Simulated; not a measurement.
# Sr2C: from a guess to a relaxed structure

Where does this trial cell of Sr2C go when cell and atoms are let free?

Method: DFT PBE, scalar-relativistic, plane waves, PAW.

## 1. The starting structure

The structure is tetragonal, space group P4_2 (No. 77). Conventional cell: a = 6.493 Å, b = 6.493 Å, c = 3.831 Å, α = 90.00°, β = 90.00°, γ = 90.00°. Sr (site symmetry 1) has 3 C at 2.61 to 2.77 Å in its first shell of neighbours. C (site symmetry 2) is surrounded by 6 Sr at 2.61 to 2.77 Å.

Coordinates:

```xyz
6
Lattice="6.4934 0.0000 0.0000 0.0000 6.4934 0.0000 0.0000 0.0000 3.8314" Properties=species:S:1:pos:R:3 pbc="T T T"
Sr    1.8868    5.0432    3.8268
Sr    4.6066    1.4502    3.8268
Sr    5.0432    4.6066    1.9111
Sr    1.4502    1.8868    1.9111
C     0.0000    3.2467    0.0092
C     3.2467    0.0000    1.9249
```

The cell is invented: Zr2N type (P4_2/mnm) distorted into a subgroup (P4_2, No. 77). Its size is a rough estimate.

## 2. The guess as it stands, on a coarse mesh

input.yaml

```yaml
crystal:
  lattice:
    - [6.4934057, 0.0, 0.0]
    - [0.0, 6.4934057, 0.0]
    - [0.0, 0.0, 3.83144558]
  atoms:
    - { symbol: Sr, position: [0.29057012, 0.77666351, 0.99879791] }
    - { symbol: Sr, position: [0.70942988, 0.22333649, 0.99879791] }
    - { symbol: Sr, position: [0.77666351, 0.70942988, 0.49879791] }
    - { symbol: Sr, position: [0.22333649, 0.29057012, 0.49879791] }
    - { symbol: C, position: [0.0, 0.5, 0.00240419] }
    - { symbol: C, position: [0.5, 0.0, 0.50240419] }
basis:
  ecutwfc: 420
kpoints:
  mp_grid: { grid: [4, 4, 4] }
hamiltonian:
  xc: pbe
scf:
  occupations: { method: gaussian, width: 0.1 }
  lower_state_search: "off"
output:
  forces: true
  stress: true
  eigenvalues: true
```

Launch:

```sh
> dft run input.yaml --threads 1 --pin off --max-ram 2560MiB --backend cpu --events-out ev --progress --plain --runs-dir out
```

Log, shortened:

```text
Warning: RAYON_NUM_THREADS=1 ignored (pool sized by the plan → 1); use --threads N
[...]
Pseudopotentials: kind: paw
Pseudopotential: Sr, paw, valence charge 10, recommended cutoff 420 eV (normal), Sr.paw
Pseudopotential: C, paw, valence charge 4, recommended cutoff 420 eV (normal), C.paw
Functional definition: PBE
[...]
Crystal: 6 atoms, lattice volume = 161.550 Å³
Basis set: ecut = 420 eV, 3177 PW (Γ), exchange–correlation on 90×90×54 points (8 copies of the dense FFT grid, shifted against one another)
Bands: 30, of which v1, the nominal top of the filled ones, is band 24 counted from 1 (23 counted from 0)
Symmetry: 4 space group operations
Space group: P42 (ITA 77), of the structure as read, at distance tolerance 5.4e-5 Å
[...]
SCF converged after 7 iterations
Free energy (F): -14674.840790 eV
[...]
E sigma→0 (E₀):  -14674.825209 eV
Entropy (-TS):   -0.031161 eV (-5.194 meV/atom)
Fermi energy:    7.712189 eV
[...]
--- Forces (eV/Å), atoms counted from 1 ---
  atom   1  Sr     0.35819855     0.71117978     0.01305054
  atom   2  Sr    -0.35819855    -0.71117978     0.01305054
  atom   3  Sr     0.71117978    -0.35819855     0.01305054
  atom   4  Sr    -0.71117978     0.35819855     0.01305054
  atom   5  C     -0.00000000     0.00000000    -0.02610004
  atom   6  C      0.00000000    -0.00000000    -0.02610004
[...]
--- Stress (GPa, compression-positive) ---
        4.448845       0.000000       0.000000
       -0.000000       4.448845      -0.000000
        0.000000      -0.000000       5.198145
  P = ⅓ Tr σ = 4.6986 GPa (46.986 kbar)
--- Band table (eV; the first three rows and the last of 18) ---
[...]
```

Wall time 6 s (1 thread of Intel Xeon at 2.70GHz, shared host); peak memory 0.38 GiB.

From the probe: pressure 4.7 GPa, largest force 0.80 eV/Å, gap on this mesh none (metal). A guess like this is first relaxed loosely on the coarse mesh.

## 3. Spin check on a coarse mesh

input.yaml, as its differences from that of step 2:

```diff
@@ -10,4 +10,4 @@
     - { symbol: Sr, position: [0.22333649, 0.29057012, 0.49879791] }
-    - { symbol: C, position: [0.0, 0.5, 0.00240419] }
-    - { symbol: C, position: [0.5, 0.0, 0.50240419] }
+    - { symbol: C, position: [0.0, 0.5, 0.00240419], spin: 1.0 }
+    - { symbol: C, position: [0.5, 0.0, 0.50240419], spin: 1.0 }
 basis:
@@ -25 +25,4 @@
   eigenvalues: true
+  populations: true
+magnetization:
+  spin_polarized: true
```

Launch:

```sh
> dft run input.yaml --threads 1 --pin off --max-ram 2560MiB --backend cpu --events-out ev --progress --plain --runs-dir out
```

Log:

```text
Warning: RAYON_NUM_THREADS=1 ignored (pool sized by the plan → 1); use --threads N
Engine: dft, x86_64-unknown-linux-gnu
[... 4 set-up lines as earlier in the session ...]
  parameter kappa = 0.804
  parameter beta = 0.06672455060314922
  exchange = pbe_x(kappa = kappa, mu = beta*pi^2/3)
  correlation = pbe_c(beta = beta)
Crystal: 6 atoms, lattice volume = 161.550 Å³
Basis set: ecut = 420 eV, 3177 PW (Γ), exchange–correlation on 90×90×54 points (8 copies of the dense FFT grid, shifted against one another)
Bands: 31, of which v1, the nominal top of the filled ones, is band 24 counted from 1 (23 counted from 0)
[... 2 set-up lines as earlier in the session ...]
Magnetic group: BNS 77.13 (UNI 673), of the structure as read, at distance tolerance 5.4e-5 Å
k-points: 18 of 64 (time reversal used)
Non-local potential: Sr, projectors of the file, l = 0: 3, l = 1: 2, l = 2: 2
Non-local potential: C, projectors of the file, l = 0: 2, l = 1: 2, l = 2: 1
PAW form: soft (Blöchl's): semilocal exchange-correlation on the pseudo side does not see the compensation charge
PAW one-centre angular grid: Sr, 110 points (default); XC on 64 Gauss nodes
PAW one-centre angular grid: C, 110 points (default); XC on 64 Gauss nodes
Initial density: superposition of atomic densities (chi_scale 0.1, normalization cell, long waves kept (reshape's long-wave potential 0.01 eV rms))
Starting moments: Σ|m| = 2 μB on 2 of 6 sites
Initial wavefunctions: pseudopotential atomic-orbital guess
Functional: x = pbe(κ = 0.804, μ = 0.2195149727645171), c = pbe(β = 0.06672455060314922)
SCF iter   1: F=—  HF=-14676.489927 eV  |F-HF|=—  |Δ(HF+E_count)|=         —  Δρ=3.38e-2 (↑1.62e-2 ↓3.38e-2)  dr2=1.14e1  dr2_m=2.10e-1  M=0.420 μB ∫|m|=1.059 μB  β_m=0.30  ethr=3.10e-3  ⟨swp⟩=10.8  Hψ=6280  notcnv=0
preconditioner: auto → Kerker (q_TF=auto, 2.229 Å⁻¹)  [metal: Δε(μ)=0.016 eV  Ē_g=13.403 eV  σ=0.100 eV  W_gap=0.09  n_scr=38 (ndim 8)  ℏωp=18.5 eV  f_vac=0.000  D(μ)=3.89/eV (n_scr^D=22)]
spin=Collinear: Kerker preconditioning applied to the charge; magnetization (m = ρ↑ − ρ↓) channel mixes plain (no charge-response kernel on spin).
SCF iter   2: F=—  HF=-14675.367419 eV  |F-HF|=—  |Δ(HF+E_count)|=    1.12e0  Δρ=1.60e-2 (↑1.15e-2 ↓1.60e-2)  dr2=3.15e0  dr2_m=6.96e-2  M=0.749 μB ∫|m|=1.116 μB  β_m=0.30  ethr=3.10e-3  ⟨swp⟩=2.8  Hψ=1946  notcnv=0  defer=36
SCF iter   3: F=—  HF=-14674.987171 eV  |F-HF|=—  |Δ(HF+E_count)|=   3.80e-1  Δρ=1.09e-2 (↑1.09e-2 ↓7.53e-3)  dr2=7.70e-1  dr2_m=3.50e-2  M=0.881 μB ∫|m|=1.125 μB  β_m=0.30  ethr=3.10e-3  ⟨swp⟩=2.2  Hψ=1436  notcnv=0  defer=36
SCF iter   4: F=—  HF=-14674.818807 eV  |F-HF|=—  |Δ(HF+E_count)|=   1.68e-1  Δρ=4.47e-3 (↑3.37e-3 ↓4.47e-3)  dr2=6.82e-2  dr2_m=1.63e-2  M=0.891 μB ∫|m|=1.110 μB  β_m=0.30  ethr=1.60e-3  ⟨swp⟩=3.3  Hψ=2102  notcnv=0  defer=48
SCF iter   5: F=—  HF=-14674.824081 eV  |F-HF|=—  |Δ(HF+E_count)|=   5.27e-3  Δρ=3.25e-3 (↑3.25e-3 ↓3.19e-3)  dr2=1.91e-2  dr2_m=1.09e-2  M=0.876 μB ∫|m|=1.083 μB  β_m=0.30  ethr=1.42e-4  ⟨swp⟩=2.1  Hψ=1540  notcnv=0  defer=48
SCF iter   6: F=—  HF=-14674.832173 eV  |F-HF|=—  |Δ(HF+E_count)|=   8.09e-3  Δρ=2.71e-3 (↑2.26e-3 ↓2.71e-3)  dr2=4.07e-3  dr2_m=8.86e-3  M=0.816 μB ∫|m|=1.027 μB  β_m=0.30  ethr=3.98e-5  ⟨swp⟩=2.4  Hψ=1539  notcnv=0  defer=48
SCF iter   7: F=—  HF=-14674.836054 eV  |F-HF|=—  |Δ(HF+E_count)|=   3.88e-3  Δρ=2.15e-3 (↑2.11e-3 ↓2.15e-3)  dr2=4.90e-4  dr2_m=6.56e-3  M=0.789 μB ∫|m|=0.994 μB  β_m=0.30  ethr=8.49e-6  ⟨swp⟩=1.8  Hψ=1297  notcnv=0  defer=48
SCF iter   8: F=—  HF=-14674.839421 eV  |F-HF|=—  |Δ(HF+E_count)|=   3.37e-3  Δρ=1.84e-3 (↑1.84e-3 ↓1.80e-3)  dr2=5.69e-5  dr2_m=4.91e-3  M=0.763 μB ∫|m|=0.965 μB  β_m=0.30  ethr=1.02e-6  ⟨swp⟩=3.0  Hψ=2154  notcnv=0  defer=48
Mixer restart at iter 8: flushing history
spin-set hold released at iteration 8 (site moments contracting): the magnetisation degrees of freedom join the quasi-Newton model from the next iteration; the mixer history was flushed
SCF iter   9: F=—  HF=-14674.841739 eV  |F-HF|=—  |Δ(HF+E_count)|=   2.32e-3  Δρ=1.60e-3 (↑1.59e-3 ↓1.60e-3)  dr2=7.73e-5  dr2_m=3.75e-3  M=0.739 μB ∫|m|=0.937 μB  β_m=0.34  ethr=1.18e-7  ⟨swp⟩=3.4  Hψ=1804  notcnv=0  defer=48
[... 23 lines left out ...]
SCF iter  33: F=—  HF=-14674.849335 eV  |F-HF|=—  |Δ(HF+E_count)|=   1.30e-4  Δρ=3.20e-5 (↑2.26e-5 ↓3.20e-5)  dr2=8.48e-7  dr2_m=8.78e-7  M=0.572 μB ∫|m|=0.702 μB  β_m=0.11  ethr=8.94e-12  ⟨swp⟩=7.4  Hψ=4902  notcnv=0
SCF iter  34: F=—  HF=-14674.849413 eV  |F-HF|=—  |Δ(HF+E_count)|=   7.78e-5  Δρ=3.90e-5 (↑2.91e-5 ↓3.90e-5)  dr2=1.08e-6  dr2_m=1.41e-6  M=0.551 μB ∫|m|=0.692 μB  β_m=0.15  ethr=8.94e-12  ⟨swp⟩=7.1  Hψ=4370  notcnv=0
SCF iter  35: F=—  HF=-14674.849250 eV  |F-HF|=—  |Δ(HF+E_count)|=   1.63e-4  Δρ=2.89e-5 (↑1.97e-5 ↓2.89e-5)  dr2=6.68e-7  dr2_m=6.90e-7  M=0.598 μB ∫|m|=0.740 μB  β_m=0.29  ethr=8.94e-12  ⟨swp⟩=7.5  Hψ=4942  notcnv=0
SCF iter  36: F=—  HF=-14674.849122 eV  |F-HF|=—  |Δ(HF+E_count)|=   1.28e-4  Δρ=4.20e-5 (↑2.93e-5 ↓4.20e-5)  dr2=1.32e-6  dr2_m=1.57e-6  M=0.633 μB ∫|m|=0.794 μB  β_m=0.09  ethr=8.94e-12  ⟨swp⟩=7.4  Hψ=4892  notcnv=0
SCF iter  37: F=—  HF=-14674.849274 eV  |F-HF|=—  |Δ(HF+E_count)|=   1.52e-4  Δρ=2.55e-5 (↑1.98e-5 ↓2.55e-5)  dr2=3.96e-7  dr2_m=6.48e-7  M=0.591 μB ∫|m|=0.729 μB  β_m=0.02  ethr=8.94e-12  ⟨swp⟩=7.4  Hψ=4956  notcnv=0
SCF iter  38: F=—  HF=-14674.849409 eV  |F-HF|=—  |Δ(HF+E_count)|=   1.35e-4  Δρ=3.69e-5 (↑2.94e-5 ↓3.69e-5)  dr2=9.84e-7  dr2_m=1.33e-6  M=0.552 μB ∫|m|=0.691 μB  β_m=0.09  ethr=8.94e-12  ⟨swp⟩=7.3  Hψ=4875  notcnv=0
SCF iter  39: F=—  HF=-14674.849268 eV  |F-HF|=—  |Δ(HF+E_count)|=   1.41e-4  Δρ=2.76e-5 (↑2.01e-5 ↓2.76e-5)  dr2=5.55e-7  dr2_m=7.04e-7  M=0.593 μB ∫|m|=0.731 μB  ethr=8.94e-12  ⟨swp⟩=4.0  Hψ=7338  notcnv=0
Mixer restart at iter 39: flushing history
iteration 39: the SCF's residuals had fallen too slowly under its mixing. It goes on by minimising its free energy, and can end on another state than longer mixing would; under `scf.algorithm: density_mixing` no SCF does so, but by `scf.convergence.dm_fallback`
SCF iter  40: F=—  HF=-14674.849328 eV  |F-HF|=—  |Δ(HF+E_count)|=   5.99e-5  Δρ=2.04e-5 (↑1.96e-5 ↓2.04e-5)  dr2=7.29e-8  dr2_m=5.86e-7  M=0.573 μB ∫|m|=0.705 μB  ethr=8.94e-12  ⟨swp⟩=5.4  Hψ=11018  notcnv=0
SCF iter  41: F=—  HF=-14674.851043 eV  |F-HF|=—  |Δ(HF+E_count)|=   1.72e-3  Δρ=4.10e-5 (↑4.10e-5 ↓3.08e-5)  dr2=3.07e-6  dr2_m=1.42e-6  M=0.390 μB ∫|m|=0.847 μB  ethr=8.94e-12  ⟨swp⟩=7.1  Hψ=7813  notcnv=0
Error: SIGTERM received: cancelled by the caller after 41 completed SCF iterations
```

Wall time 1.8 min (1 thread of Intel Xeon at 2.70GHz, shared host).

Time ran out before the run ended; nothing from it is used below.

(Continued in part 2 of 4.)
